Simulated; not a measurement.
**Mo (211): surface energy and levels**

The task, for Mo: compute energy, relaxation and work function or band edges of the (211) face.

Computed with an electronic-structure code (DFT PBE, scalar-relativistic, plane waves, PAW, unless a step's input says otherwise).

1 further run of the same task is left out (set aside as unsound or not needed).

## 1. The structure to begin with

Symmetry: Im-3m, No. 229, cubic system. Conventional cell: a = 3.160 Å, b = 3.160 Å, c = 3.160 Å, α = 90.00°, β = 90.00°, γ = 90.00°. Around Mo (site symmetry m-3m) lie 8 Mo at 2.74 Å.

As a file:

```cif
data_structure
_symmetry_space_group_name_H-M 'Im-3m'
_symmetry_Int_Tables_number 229
_cell_length_a 3.1604
_cell_length_b 3.1604
_cell_length_c 3.1604
_cell_angle_alpha 90.000
_cell_angle_beta 90.000
_cell_angle_gamma 90.000
_cell_volume 31.57
loop_
_atom_site_label
_atom_site_type_symbol
_atom_site_symmetry_multiplicity
_atom_site_Wyckoff_symbol
_atom_site_fract_x
_atom_site_fract_y
_atom_site_fract_z
_atom_site_occupancy
Mo1 Mo 2 a 0.00000 0.00000 0.00000 1
```

It is the result of an earlier relaxation at this level (volume 15.78 Å³/atom; gap on the mesh: none (metal)).

## 2. Bulk reference on the slab's mesh

Contents of input.yaml:

```yaml
crystal:
  lattice:
    - [2.7370225068, 0.0, 0.0]
    - [0.0, 4.4695390375, 0.0]
    - [0.9123408356, 2.2347695188, 1.2902447832]
  atoms:
    - { symbol: Mo, position: [0.0, 0.0, 0.0] }
basis:
  ecutwfc: 420
kpoints:
  mp_grid: { grid: [13, 8, 26] }
hamiltonian:
  xc: pbe
scf:
  occupations: { method: gaussian, width: 0.1 }
output:
  forces: true
  stress: true
  eigenvalues: true
```

Run with:

```bash
$ dft run input.yaml --threads 2 --pin off --max-ram 5120MiB --backend cpu --events-out ev --progress --plain --runs-dir out
```

Standard output, shortened:

```text
Warning: crystal.symmetry: narrowed to the stabiliser of the k-point mesh — unitary ops 48 → 2; excluded 46 operations that carry a point of the 13×8×26 mesh (shift [0, 0, 0]) off the mesh (the run samples exactly the mesh kpoints.mp_grid names, as under crystal.symmetry.detect: false, [...]
Warning: RAYON_NUM_THREADS=2 ignored (pool sized by the plan → 2); use --threads N
[...]
Pseudopotentials: kind: paw
Pseudopotential: Mo, paw, valence charge 14, recommended cutoff 420 eV (normal), Mo.paw
Functional definition: PBE
[...]
Crystal: 1 atoms, lattice volume = 15.784 Å³
Basis set: ecut = 420 eV, 321 PW (Γ), exchange–correlation on 40×60×40 points (8 copies of the dense FFT grid, shifted against one another)
Bands: 11, of which v1, the nominal top of the filled ones, is band 7 counted from 1 (6 counted from 0)
Symmetry: 2 space group operations
k-points: 1354 of 2704
[...]
SCF iter   1: F=—  HF=-4956.024943 eV  |F-HF|=—  |Δ(HF+E_count)|=         —  Δρ=3.11e-3  dr2=8.72e-4  ethr=1.77e-3  ⟨swp⟩=5.0  Hψ=87120  notcnv=0
[...]
SCF iter   6: F=-4956.024823 eV  HF=-4956.024823 eV  |F-HF|=6.37e-12  |Δ(HF+E_count)|=   5.41e-9  Δρ=6.81e-7  dr2=1.53e-11  ethr=3.25e-11  ⟨swp⟩=2.1  Hψ=45955  notcnv=0
[...]
SCF converged after 6 iterations
Free energy (F): -4956.024823 eV
[...]
E sigma→0 (E₀):  -4956.023335 eV
Entropy (-TS):   -0.002976 eV (-2.976 meV/atom)
Fermi energy:    20.895908 eV
[...]
--- Forces (eV/Å), atoms counted from 1 ---
  atom   1  Mo     0.00000000     0.00000000     0.00000000
[...]
--- Stress (GPa, compression-positive) ---
       -0.120087       0.031460       0.160102
        0.031460       0.235600      -0.024218
        0.160102      -0.024218       0.253739
  P = ⅓ Tr σ = 0.1231 GPa (1.231 kbar)
--- Band table (eV; the first three rows and the last of 1354) ---
  k-point 0: bands = ["-40.4184", "-13.7037", "-13.6996", "-13.6957", "13.6727", "19.5160", "19.5193", "19.5235", "22.5060", "22.5080", "35.5463"]
[...]
```


The bulk reference has the slab's in-plane cell, mesh and smearing. Its energy with the smearing taken to zero: -4956.0233 eV/atom.

## 3. Cutting the (211) slab

Miller indices refer to the conventional cell of the relaxed bulk, Im-3m (No. 229): a = 3.160 Å, b = 3.160 Å, c = 3.160 Å, α = 90.00°, β = 90.00°, γ = 90.00°.

Cut from the relaxed bulk: a (211) slab, 12.9 Å thick as cut, with 15 Å of vacuum; its outer planes are Mo (top) and Mo (bottom).

The slab as cut. Its planes from the bottom up:

| plane | atoms per cell | height over the lowest (Å) |
| --- | --- | --- |
| 1 | Mo | 0.00 |
| 2 | Mo | 1.29 |
| 3 | Mo | 2.58 |
| 4 | Mo | 3.87 |
| 5 | Mo | 5.16 |
| 6 | Mo | 6.45 |
| 7 | Mo | 7.74 |
| 8 | Mo | 9.03 |
| 9 | Mo | 10.32 |
| 10 | Mo | 11.61 |
| 11 | Mo | 12.90 |

(Continued in part 2 of 3.)

Wall-clock times, where recorded: PBE single point (2 runs), 2.7 to 24 s each; PBE relaxation (11 atoms), 2.8 min. They ran on 2 threads of AMD EPYC 9R45 (Zen 5). The times give a sense of scale, and aren't a controlled comparison. The hosts were shared with other jobs. The program was a development build.
